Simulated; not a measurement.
**ZnO: freezing in a mode**

The task, for ZnO: trace the energy along mode 8.

Computed with an electronic-structure code (DFT PBE, scalar-relativistic, plane waves, PAW, unless a step's input says otherwise).

1 further run of the same task is left out (set aside as unsound or not needed). Runs told in other sessions of the task aren't counted.

## (1) The system as given

Symmetry: P6_3mc, No. 186, hexagonal system. Conventional cell: a = 3.279 Å, b = 3.279 Å, c = 5.293 Å, α = 90.00°, β = 90.00°, γ = 120.00°. Zn (site symmetry 3m) has 4 O at 2.00 to 2.01 Å in its first shell of neighbours. O (site symmetry 3m) is surrounded by 4 Zn at 2.00 to 2.01 Å.

As a file:

```xyz
4
Lattice="3.2795 0.0000 0.0000 -1.6397 2.8401 0.0000 0.0000 0.0000 5.2931" Properties=species:S:1:pos:R:3 pbc="T T T"
Zn    0.0000    1.8934    0.0080
Zn    1.6397    0.9467    2.6545
O     0.0000    1.8934    2.0146
O     1.6397    0.9467    4.6611
```

This cell was relaxed beforehand with the same method: volume 12.33 Å³/atom, gap on the mesh 0.74 eV.

## (2) Zero of energy

The reference gives a free energy of -7773.6931 eV, pressure 0.02 GPa, largest force 0.000 eV/Å and gap on the mesh 0.74 eV. It was computed beforehand with the settings of the runs below.

## (3) Next: freezing in a mode

Mode 8 of the phonon run on this cell, counted from the lowest, is frozen in: each atom moves by x times its row below, so x is the largest displacement.

```
atom      ux      uy     uz
 Zn1  -0.173  -0.173  0.000
 Zn2  -0.173  -0.173  0.000
  O3   0.707   0.707  0.000
  O4   0.707   0.707  0.000
```

## (4) At x = -0.200 Å

Contents of input.yaml:

```yaml
crystal:
  lattice:
    - [3.2794753211, 0.0, 0.0]
    - [-1.6397376605, 2.8401089392, 0.0]
    - [0.0, 0.0, 5.2931304626]
  atoms:
    - { symbol: Zn, position: [0.3499784444, 0.6788517337, 0.0015026881] }
    - { symbol: Zn, position: [0.6833117777, 0.3455184003, 0.5015026881] }
    - { symbol: O, position: [0.265312997, 0.6168723245, 0.3805973119] }
    - { symbol: O, position: [0.5986463303, 0.2835389912, 0.8805973119] }
basis:
  ecutwfc: 420
kpoints:
  mp_grid: { grid: [12, 12, 6] }
hamiltonian:
  xc: pbe
scf:
  occupations: { method: gaussian, width: 0.05 }
output:
  forces: true
  stress: true
  eigenvalues: true
```

The run is started by

```
$ dft run input.yaml --threads 2 --pin off --max-ram 5120MiB --backend cpu --events-out ev --progress --plain --runs-dir out
```

The log of the run:

```text
Warning: RAYON_NUM_THREADS=2 ignored (pool sized by the plan → 2); use --threads N
Engine: dft, aarch64-unknown-linux-gnu
Pseudopotentials: kind: paw
Pseudopotential: Zn, paw, valence charge 12, recommended cutoff 420 eV (normal), Zn.paw
Pseudopotential: O, paw, valence charge 6, recommended cutoff 420 eV (normal), O.paw
Functional definition: PBE
  parameter kappa = 0.804
  parameter beta = 0.06672455060314922
  exchange = pbe_x(kappa = kappa, mu = beta*pi^2/3)
  correlation = pbe_c(beta = beta)
Crystal: 4 atoms, lattice volume = 49.301 Å³
Basis set: ecut = 420 eV, 989 PW (Γ), exchange–correlation on 48×48×72 points (8 copies of the dense FFT grid, shifted against one another)
Bands: 22, of which v1, the nominal top of the filled ones, is band 18 counted from 1 (17 counted from 0)
Symmetry: 1 space group operations
Space group: P1 (ITA 1), of the structure as read, at distance tolerance 3.7e-5 Å
k-points: 436 of 864 (time reversal used)
Non-local potential: Zn, projectors of the file, l = 0: 2, l = 1: 2, l = 2: 3, l = 3: 1
Non-local potential: O, projectors of the file, l = 0: 2, l = 1: 2, l = 2: 1
PAW form: soft (Blöchl's): semilocal exchange-correlation on the pseudo side does not see the compensation charge
PAW one-centre angular grid: Zn, 590 points (default); XC on 64 Gauss nodes
PAW one-centre angular grid: O, 110 points (default); XC on 64 Gauss nodes
Initial density: superposition of atomic densities (neutral atoms: chi_scale 0, normalization atom), corrected by the library's trained network
Initial wavefunctions: pseudopotential atomic-orbital guess
Functional: x = pbe(κ = 0.804, μ = 0.2195149727645171), c = pbe(β = 0.06672455060314922)
SCF iter   1: F=—  HF=-7773.263418 eV  |F-HF|=—  |Δ(HF+E_count)|=         —  Δρ=1.05e-3  dr2=2.11e-4  ethr=1.77e-3  ⟨swp⟩=6.0  Hψ=42012  notcnv=0
preconditioner: auto → Resta (q_TF=auto, 2.589 Å⁻¹)  ε∞=7.5  [insulator: Δε(μ)=0.889 eV  Ē_g=12.453 eV  σ=0.050 eV  W_gap=1.00  n_scr=22 (ndim 8)  ℏωp=31.7 eV  f_vac=0.037  D(μ)=0.00/eV (n_scr^D=0)  ε∞_Penn≈7.5]
SCF iter   2: F=—  HF=-7773.265072 eV  |F-HF|=—  |Δ(HF+E_count)|=   1.65e-3  Δρ=5.48e-4  dr2=6.38e-5  ethr=5.86e-7  ⟨swp⟩=3.0  Hψ=24752  notcnv=0
SCF iter   3: F=—  HF=-7773.265173 eV  |F-HF|=—  |Δ(HF+E_count)|=   1.01e-4  Δρ=3.29e-4  dr2=2.67e-5  ethr=1.77e-7  ⟨swp⟩=2.0  Hψ=16568  notcnv=0
SCF iter   4: F=—  HF=-7773.265215 eV  |F-HF|=—  |Δ(HF+E_count)|=   4.17e-5  Δρ=1.03e-4  dr2=3.51e-6  ethr=7.42e-8  ⟨swp⟩=2.0  Hψ=16625  notcnv=0
SCF iter   5: F=—  HF=-7773.265215 eV  |F-HF|=—  |Δ(HF+E_count)|=   1.56e-7  Δρ=3.10e-5  dr2=4.07e-7  ethr=9.74e-9  ⟨swp⟩=2.3  Hψ=16797  notcnv=0
SCF iter   6: F=—  HF=-7773.265216 eV  |F-HF|=—  |Δ(HF+E_count)|=   3.50e-7  Δρ=1.73e-5  dr2=1.23e-7  ethr=2.78e-10  ⟨swp⟩=5.3  Hψ=43537  notcnv=0
SCF iter   7: F=-7773.265216 eV  HF=-7773.265216 eV  |F-HF|=3.17e-9  |Δ(HF+E_count)|=   1.10e-7  Δρ=3.82e-6  dr2=9.20e-9  ethr=2.78e-10  ⟨swp⟩=5.0  Hψ=40128  notcnv=0
SCF 1 converged in 7 iterations: F = -7773.265216 eV  dr2 = 9.20e-9
SCF converged after 7 iterations
Free energy (F): -7773.265216 eV
Harris-Foulkes:  -7773.265216 eV  (|F-HF|=3.17e-9)
Internal energy: -7773.265216 eV  (E = F + TS)
E sigma→0 (E₀):  -7773.265216 eV
Fermi energy:    7.169019 eV
--- Per-component energies (eV) ---
  E_band       = 48.389397
  E_kinetic    = 611.030921
  E_local      = -4074.613888  (includes V_loc(G=0)·N_el)
  E_nonlocal   = 1334.416712
  E_hartree    = 1672.304029
  E_xc         = -419.779879
  E_vxc        = -289.560581  (∫ρ·V_xc dr)
  E_paw        = -3979.387292  (= ΣΔE_a)
  E_vpaw       = -877.497126  (= ΣTr[D̂ρ^β])
  E_aug_tail   = 0.004212  (compensation charges beyond the density's cutoff)
  E_ewald      = -2917.240031
  E_smearing   = -0.000000  (= −TS)
  E_closure    = -0.000000  (closes the sum)
  Σ components = -7773.265216   (vs F -7773.265216, Δ=0.00e0)
--- Forces (eV/Å), atoms counted from 1 ---
  atom   1  Zn    -0.41359473    -1.30571525     0.45782956
  atom   2  Zn    -2.26115349    -1.34305633     0.75729589
  atom   3  O      2.32735216     1.34087461    -0.73735497
  atom   4  O      0.34739920     1.30789912    -0.47779804
  max |Σ_I F_I| component: 2.76e-5 eV/Å
--- Stress (GPa, compression-positive) ---
        6.743508       3.031528      -5.010070
        3.031528       6.088023      -4.948976
       -5.010071      -4.948976       0.844725
  P = ⅓ Tr σ = 4.5588 GPa (45.588 kbar)
--- Band table (eV; the first three rows and the last of 436) ---
  k-point 0: bands = ["-11.1898", "-10.5226", "0.7391", "0.8887", "1.0728", "1.2097", "1.3582", "1.5042", "2.1215", "2.1343", "2.3079", "2.3147", "2.7957", "5.9221", "5.9497", "6.5562", "6.7013", "6.7247", "7.6134", "11.8421", "14.7034", "19.2494"]
  k-point 1: bands = ["-11.1475", "-10.5696", "0.7228", "0.8697", "1.0379", "1.1699", "1.3459", "1.4718", "2.1350", "2.1488", "2.2999", "2.3077", "3.0802", "5.9285", "5.9689", "6.1185", "6.6326", "6.6774", "8.2153", "11.6192", "14.9082", "19.1974"]
  k-point 2: bands = ["-11.0305", "-10.6960", "0.6893", "0.8234", "0.9824", "1.0979", "1.3329", "1.4406", "2.1720", "2.1881", "2.2770", "2.2846", "3.7229", "5.2901", "6.0173", "6.0460", "6.5683", "6.6190", "9.1771", "11.0126", "15.5231", "17.9552"]
  k-point 435: bands = ["-10.4625", "-10.4073", "0.6014", "0.6979", "1.3300", "1.4297", "1.6618", "1.7757", "2.2698", "2.2850", "2.3805", "2.4495", "2.9347", "3.1058", "5.0160", "5.2085", "5.6051", "5.7529", "12.2114", "12.3658", "14.8404", "14.8841"]
```

It took 29 s on 2 threads of Arm Neoverse V1, shared host; peak memory 0.69 GiB.

## (5) x = 0.150 Å

Contents of input.yaml:

```yaml
crystal:
  lattice:
    - [3.2794753211, 0.0, 0.0]
    - [-1.6397376605, 2.8401089392, 0.0]
    - [0.0, 0.0, 5.2931304626]
  atoms:
    - { symbol: Zn, position: [0.3208495, 0.6575278664, 0.0015026881] }
    - { symbol: Zn, position: [0.6541828334, 0.3241945331, 0.5015026881] }
    - { symbol: O, position: [0.3843485856, 0.7040124233, 0.3805973119] }
    - { symbol: O, position: [0.7176819189, 0.3706790899, 0.8805973119] }
basis:
  ecutwfc: 420
kpoints:
  mp_grid: { grid: [12, 12, 6] }
hamiltonian:
  xc: pbe
scf:
  occupations: { method: gaussian, width: 0.05 }
output:
  forces: true
  stress: true
  eigenvalues: true
```

The run is started by

```
$ dft run input.yaml --threads 2 --pin off --max-ram 5120MiB --backend cpu --events-out ev --progress --plain --runs-dir out
```

The log of the run:

```text
[... 31 lines left out ...]
SCF 1 converged in 6 iterations: F = -7773.462371 eV  dr2 = 8.22e-8
SCF converged after 6 iterations
Free energy (F): -7773.462371 eV
Harris-Foulkes:  -7773.462371 eV  (|F-HF|=7.82e-8)
Internal energy: -7773.462371 eV  (E = F + TS)
E sigma→0 (E₀):  -7773.462371 eV
Fermi energy:    7.128643 eV
--- Per-component energies (eV) ---
  E_band       = 49.497008
  E_kinetic    = 610.591367
  E_local      = -4066.416023  (includes V_loc(G=0)·N_el)
  E_nonlocal   = 1334.771888
  E_hartree    = 1669.205307
  E_xc         = -419.570525
  E_vxc        = -289.299955  (∫ρ·V_xc dr)
  E_paw        = -3979.947825  (= ΣΔE_a)
  E_vpaw       = -878.569008  (= ΣTr[D̂ρ^β])
  E_aug_tail   = 0.004216  (compensation charges beyond the density's cutoff)
  E_ewald      = -2922.100776
  E_smearing   = -0.000000  (= −TS)
  E_closure    = -0.000000  (closes the sum)
  Σ components = -7773.462371   (vs F -7773.462371, Δ=0.00e0)
--- Forces (eV/Å), atoms counted from 1 ---
  atom   1  Zn     1.42401205     0.92630442     0.39295907
  atom   2  Zn     0.42311842     0.91480412     0.26951298
  atom   3  O     -0.38421238    -0.91552674    -0.27821256
  atom   4  O     -1.46294832    -0.92561264    -0.38427338
  max |Σ_I F_I| component: 3.08e-5 eV/Å
--- Stress (GPa, compression-positive) ---
        3.663221       1.700324       3.463518
        1.700324       3.457433       3.449207
        3.463518       3.449207       0.412405
  P = ⅓ Tr σ = 2.5110 GPa (25.110 kbar)
--- Band table (eV; the first three rows and the last of 436) ---
  k-point 0: bands = ["-11.1469", "-10.4789", "0.8903", "0.9874", "1.1318", "1.2474", "1.3693", "1.4947", "2.1711", "2.1786", "2.3597", "2.3650", "2.7525", "5.9403", "5.9516", "6.5976", "6.6999", "6.7061", "7.5509", "11.8341", "14.7392", "19.3197"]
  k-point 1: bands = ["-11.1044", "-10.5260", "0.8720", "0.9671", "1.0929", "1.2075", "1.3588", "1.4488", "2.1867", "2.1947", "2.3514", "2.3577", "3.0512", "5.9654", "5.9842", "6.0939", "6.6441", "6.6710", "8.1675", "11.6064", "14.9467", "19.2806"]
  k-point 2: bands = ["-10.9868", "-10.6528", "0.8268", "0.9086", "1.0455", "1.1402", "1.3420", "1.4069", "2.2277", "2.2368", "2.3269", "2.3335", "3.7108", "5.2876", "6.0658", "6.0754", "6.5608", "6.5871", "9.1390", "10.9911", "15.5625", "17.9803"]
  k-point 435: bands = ["-10.4087", "-10.3805", "0.6947", "0.7653", "1.4296", "1.5100", "1.6885", "1.7687", "2.3322", "2.3411", "2.4382", "2.4779", "2.9505", "3.0740", "5.0865", "5.2241", "5.5259", "5.6478", "12.2630", "12.3823", "14.8800", "14.9167"]
```

Wall time 25 s (2 threads of Arm Neoverse V1, shared host); peak memory 0.69 GiB.

## (6) x = -0.100 Å

Contents of input.yaml:

```yaml
crystal:
  lattice:
    - [3.2794753211, 0.0, 0.0]
    - [-1.6397376605, 2.8401089392, 0.0]
    - [0.0, 0.0, 5.2931304626]
  atoms:
    - { symbol: Zn, position: [0.3416558889, 0.6727592002, 0.0015026881] }
    - { symbol: Zn, position: [0.6749892222, 0.3394258668, 0.5015026881] }
    - { symbol: O, position: [0.2993231652, 0.6417694956, 0.3805973119] }
    - { symbol: O, position: [0.6326564985, 0.3084361623, 0.8805973119] }
basis:
  ecutwfc: 420
kpoints:
  mp_grid: { grid: [12, 12, 6] }
hamiltonian:
  xc: pbe
scf:
  occupations: { method: gaussian, width: 0.05 }
output:
  forces: true
  stress: true
  eigenvalues: true
```

The run is started by

```
$ dft run input.yaml --threads 2 --pin off --max-ram 5120MiB --backend cpu --events-out ev --progress --plain --runs-dir out
```

The log of the run:

```text
Warning: RAYON_NUM_THREADS=2 ignored (pool sized by the plan → 2); use --threads N
[... 9 set-up lines as earlier in the session ...]
Crystal: 4 atoms, lattice volume = 49.301 Å³
Basis set: ecut = 420 eV, 989 PW (Γ), exchange–correlation on 48×48×72 points (8 copies of the dense FFT grid, shifted against one another)
Bands: 22, of which v1, the nominal top of the filled ones, is band 18 counted from 1 (17 counted from 0)
[... 2 set-up lines as earlier in the session ...]
k-points: 436 of 864 (time reversal used)
[... 8 set-up lines as earlier in the session ...]
SCF iter   1: F=—  HF=-7773.592084 eV  |F-HF|=—  |Δ(HF+E_count)|=         —  Δρ=7.19e-4  dr2=9.46e-5  ethr=1.77e-3  ⟨swp⟩=6.1  Hψ=41890  notcnv=0
preconditioner: auto → Resta (q_TF=auto, 2.589 Å⁻¹)  ε∞=7.5  [insulator: Δε(μ)=0.792 eV  Ē_g=12.456 eV  σ=0.050 eV  W_gap=1.00  n_scr=22 (ndim 8)  ℏωp=31.7 eV  f_vac=0.040  D(μ)=0.00/eV (n_scr^D=0)  ε∞_Penn≈7.5]
SCF iter   2: F=—  HF=-7773.593576 eV  |F-HF|=—  |Δ(HF+E_count)|=   1.49e-3  Δρ=4.35e-4  dr2=3.54e-5  ethr=2.63e-7  ⟨swp⟩=3.0  Hψ=25895  notcnv=0
SCF iter   3: F=—  HF=-7773.593650 eV  |F-HF|=—  |Δ(HF+E_count)|=   7.40e-5  Δρ=2.58e-4  dr2=1.53e-5  ethr=9.82e-8  ⟨swp⟩=2.0  Hψ=16568  notcnv=0
SCF iter   4: F=—  HF=-7773.593688 eV  |F-HF|=—  |Δ(HF+E_count)|=   3.83e-5  Δρ=1.06e-4  dr2=2.53e-6  ethr=4.24e-8  ⟨swp⟩=2.0  Hψ=15559  notcnv=0
SCF iter   5: F=—  HF=-7773.593697 eV  |F-HF|=—  |Δ(HF+E_count)|=   8.77e-6  Δρ=3.02e-5  dr2=2.39e-7  ethr=7.03e-9  ⟨swp⟩=2.0  Hψ=16416  notcnv=0
SCF iter   6: F=-7773.593697 eV  HF=-7773.593697 eV  |F-HF|=3.80e-8  |Δ(HF+E_count)|=   7.86e-7  Δρ=1.59e-5  dr2=9.27e-8  ethr=2.78e-10  ⟨swp⟩=5.3  Hψ=43620  notcnv=0
SCF 1 converged in 6 iterations: F = -7773.593697 eV  dr2 = 9.27e-8
SCF converged after 6 iterations
Free energy (F): -7773.593697 eV
Harris-Foulkes:  -7773.593697 eV  (|F-HF|=3.80e-8)
Internal energy: -7773.593697 eV  (E = F + TS)
E sigma→0 (E₀):  -7773.593697 eV
Fermi energy:    7.103540 eV
--- Per-component energies (eV) ---
  E_band       = 50.285909
  E_kinetic    = 610.284483
  E_local      = -4060.603271  (includes V_loc(G=0)·N_el)
  E_nonlocal   = 1335.036519
  E_hartree    = 1667.007906
  E_xc         = -419.421304
  E_vxc        = -289.113696  (∫ρ·V_xc dr)
  E_paw        = -3980.353357  (= ΣΔE_a)
  E_vpaw       = -879.335001  (= ΣTr[D̂ρ^β])
  E_aug_tail   = 0.004200  (compensation charges beyond the density's cutoff)
  E_ewald      = -2925.548873
  E_smearing   = -0.000000  (= −TS)
  E_closure    = 0.000000  (closes the sum)
  Σ components = -7773.593697   (vs F -7773.593697, Δ=0.00e0)
--- Forces (eV/Å), atoms counted from 1 ---
  atom   1  Zn    -0.36271306    -0.57775044     0.12589628
  atom   2  Zn    -0.79572642    -0.57993010     0.16192967
  atom   3  O      0.81357440     0.57977214    -0.15930286
  atom   4  O      0.34483459     0.57787733    -0.12857719
  max |Σ_I F_I| component: 5.41e-5 eV/Å
--- Stress (GPa, compression-positive) ---
        1.590728       0.753914      -2.175808
        0.753914       1.550591      -2.173981
       -2.175805      -2.173978       0.173832
  P = ⅓ Tr σ = 1.1051 GPa (11.051 kbar)
--- Band table (eV; the first three rows and the last of 436) ---
  k-point 0: bands = ["-11.1172", "-10.4485", "1.0147", "1.0780", "1.1874", "1.2603", "1.3620", "1.4652", "2.2077", "2.2112", "2.3983", "2.4011", "2.7215", "5.9513", "5.9547", "6.6222", "6.6952", "6.7075", "7.4995", "11.8281", "14.7650", "19.3892"]
  k-point 1: bands = ["-11.0746", "-10.4956", "0.9980", "1.0600", "1.1389", "1.2199", "1.3509", "1.4112", "2.2244", "2.2282", "2.3902", "2.3936", "3.0305", "5.9919", "5.9975", "6.0767", "6.6527", "6.6653", "8.1306", "11.5968", "14.9752", "19.3610"]
  k-point 2: bands = ["-10.9567", "-10.6225", "0.9408", "0.9806", "1.1057", "1.1647", "1.3289", "1.3627", "2.2677", "2.2719", "2.3651", "2.3689", "3.7021", "5.2839", "6.1081", "6.1097", "6.5461", "6.5569", "9.1102", "10.9749", "15.5927", "18.0033"]
  k-point 435: bands = ["-10.3733", "-10.3603", "0.7641", "0.8104", "1.5124", "1.5757", "1.6954", "1.7544", "2.3783", "2.3843", "2.4757", "2.4944", "2.9703", "3.0503", "5.1600", "5.2466", "5.4576", "5.5476", "12.3075", "12.3887", "14.9112", "14.9385"]
```

Wall time 25 s (2 threads of Arm Neoverse V1, shared host); peak memory 0.69 GiB.

## (7) x = 0.050 Å

Contents of input.yaml:

```yaml
crystal:
  lattice:
    - [3.2794753211, 0.0, 0.0]
    - [-1.6397376605, 2.8401089392, 0.0]
    - [0.0, 0.0, 5.2931304626]
  atoms:
    - { symbol: Zn, position: [0.3291720556, 0.6636203999, 0.0015026881] }
    - { symbol: Zn, position: [0.6625053889, 0.3302870666, 0.5015026881] }
    - { symbol: O, position: [0.3503384174, 0.6791152522, 0.3805973119] }
    - { symbol: O, position: [0.6836717507, 0.3457819189, 0.8805973119] }
basis:
  ecutwfc: 420
kpoints:
  mp_grid: { grid: [12, 12, 6] }
hamiltonian:
  xc: pbe
scf:
  occupations: { method: gaussian, width: 0.05 }
output:
  forces: true
  stress: true
  eigenvalues: true
```

The run is started by

```
$ dft run input.yaml --threads 2 --pin off --max-ram 5120MiB --backend cpu --events-out ev --progress --plain --runs-dir out
```

The log of the run:

```text
Warning: RAYON_NUM_THREADS=2 ignored (pool sized by the plan → 2); use --threads N
[... 9 set-up lines as earlier in the session ...]
Crystal: 4 atoms, lattice volume = 49.301 Å³
Basis set: ecut = 420 eV, 989 PW (Γ), exchange–correlation on 48×48×72 points (8 copies of the dense FFT grid, shifted against one another)
Bands: 22, of which v1, the nominal top of the filled ones, is band 18 counted from 1 (17 counted from 0)
[... 2 set-up lines as earlier in the session ...]
k-points: 436 of 864 (time reversal used)
[... 8 set-up lines as earlier in the session ...]
SCF iter   1: F=—  HF=-7773.667127 eV  |F-HF|=—  |Δ(HF+E_count)|=         —  Δρ=6.41e-4  dr2=7.16e-5  ethr=1.77e-3  ⟨swp⟩=6.0  Hψ=41632  notcnv=0
preconditioner: auto → Resta (q_TF=auto, 2.589 Å⁻¹)  ε∞=7.5  [insulator: Δε(μ)=0.756 eV  Ē_g=12.458 eV  σ=0.050 eV  W_gap=1.00  n_scr=22 (ndim 8)  ℏωp=31.7 eV  f_vac=0.041  D(μ)=0.00/eV (n_scr^D=0)  ε∞_Penn≈7.5]
SCF iter   2: F=—  HF=-7773.668621 eV  |F-HF|=—  |Δ(HF+E_count)|=   1.49e-3  Δρ=4.21e-4  dr2=3.07e-5  ethr=1.99e-7  ⟨swp⟩=3.0  Hψ=26111  notcnv=0
SCF iter   3: F=—  HF=-7773.668689 eV  |F-HF|=—  |Δ(HF+E_count)|=   6.81e-5  Δρ=2.46e-4  dr2=1.30e-5  ethr=8.53e-8  ⟨swp⟩=2.0  Hψ=16568  notcnv=0
SCF iter   4: F=—  HF=-7773.668733 eV  |F-HF|=—  |Δ(HF+E_count)|=   4.40e-5  Δρ=7.86e-5  dr2=1.51e-6  ethr=3.62e-8  ⟨swp⟩=2.0  Hψ=15957  notcnv=0
SCF iter   5: F=—  HF=-7773.668738 eV  |F-HF|=—  |Δ(HF+E_count)|=   5.71e-6  Δρ=1.99e-5  dr2=1.10e-7  ethr=4.20e-9  ⟨swp⟩=2.0  Hψ=16722  notcnv=0
SCF iter   6: F=-7773.668739 eV  HF=-7773.668739 eV  |F-HF|=4.20e-9  |Δ(HF+E_count)|=   5.54e-7  Δρ=7.47e-6  dr2=2.08e-8  ethr=2.78e-10  ⟨swp⟩=5.1  Hψ=42384  notcnv=0
SCF 1 converged in 6 iterations: F = -7773.668739 eV  dr2 = 2.08e-8
SCF converged after 6 iterations
Free energy (F): -7773.668739 eV
Harris-Foulkes:  -7773.668739 eV  (|F-HF|=4.20e-9)
Internal energy: -7773.668739 eV  (E = F + TS)
E sigma→0 (E₀):  -7773.668739 eV
Fermi energy:    7.087233 eV
--- Per-component energies (eV) ---
  E_band       = 50.759629
  E_kinetic    = 610.101803
  E_local      = -4057.126002  (includes V_loc(G=0)·N_el)
  E_nonlocal   = 1335.199478
  E_hartree    = 1665.691474
  E_xc         = -419.331895
  E_vxc        = -289.001913  (∫ρ·V_xc dr)
  E_paw        = -3980.599746  (= ΣΔE_a)
  E_vpaw       = -879.798464  (= ΣTr[D̂ρ^β])
  E_aug_tail   = 0.004172  (compensation charges beyond the density's cutoff)
  E_ewald      = -2927.608025
  E_smearing   = -0.000000  (= −TS)
  E_closure    = 0.000000  (closes the sum)
  Σ components = -7773.668739   (vs F -7773.668739, Δ=0.00e0)
--- Forces (eV/Å), atoms counted from 1 ---
  atom   1  Zn     0.33217419     0.27895374     0.03760216
  atom   2  Zn     0.22562469     0.27882303     0.03313141
  atom   3  O     -0.22106706    -0.27882878    -0.03348828
  atom   4  O     -0.33672564    -0.27894154    -0.03728248
  max |Σ_I F_I| component: 3.72e-5 eV/Å
--- Stress (GPa, compression-positive) ---
        0.398591       0.188281       1.049253
        0.188281       0.396113       1.049198
        1.049252       1.049198       0.058981
  P = ⅓ Tr σ = 0.2846 GPa (2.846 kbar)
--- Band table (eV; the first three rows and the last of 436) ---
  k-point 0: bands = ["-11.0996", "-10.4305", "1.1096", "1.1423", "1.2246", "1.2741", "1.3505", "1.4135", "2.2302", "2.2312", "2.4220", "2.4227", "2.7029", "5.9569", "5.9575", "6.6291", "6.7037", "6.7086", "7.4652", "11.8245", "14.7808", "19.4436"]
  k-point 1: bands = ["-11.0569", "-10.4776", "1.0960", "1.1408", "1.1760", "1.2074", "1.3351", "1.3615", "2.2476", "2.2486", "2.4143", "2.4152", "3.0182", "6.0061", "6.0067", "6.0686", "6.6581", "6.6613", "8.1073", "11.5909", "14.9926", "19.4324"]
  k-point 2: bands = ["-10.9389", "-10.6045", "1.0171", "1.0366", "1.1613", "1.1808", "1.3015", "1.3128", "2.2919", "2.2930", "2.3891", "2.3901", "3.6970", "5.2808", "6.1380", "6.1383", "6.5313", "6.5339", "9.0923", "10.9649", "15.6117", "18.0196"]
  k-point 435: bands = ["-10.3528", "-10.3480", "0.8100", "0.8329", "1.5778", "1.6211", "1.6914", "1.7320", "2.4074", "2.4110", "2.4959", "2.5022", "2.9914", "3.0307", "5.2328", "5.2726", "5.4056", "5.4569", "12.3433", "12.3844", "14.9337", "14.9483"]
```

Wall time 25 s (2 threads of Arm Neoverse V1, shared host); peak memory 0.69 GiB.

(Part 1 of 2 ends here.)
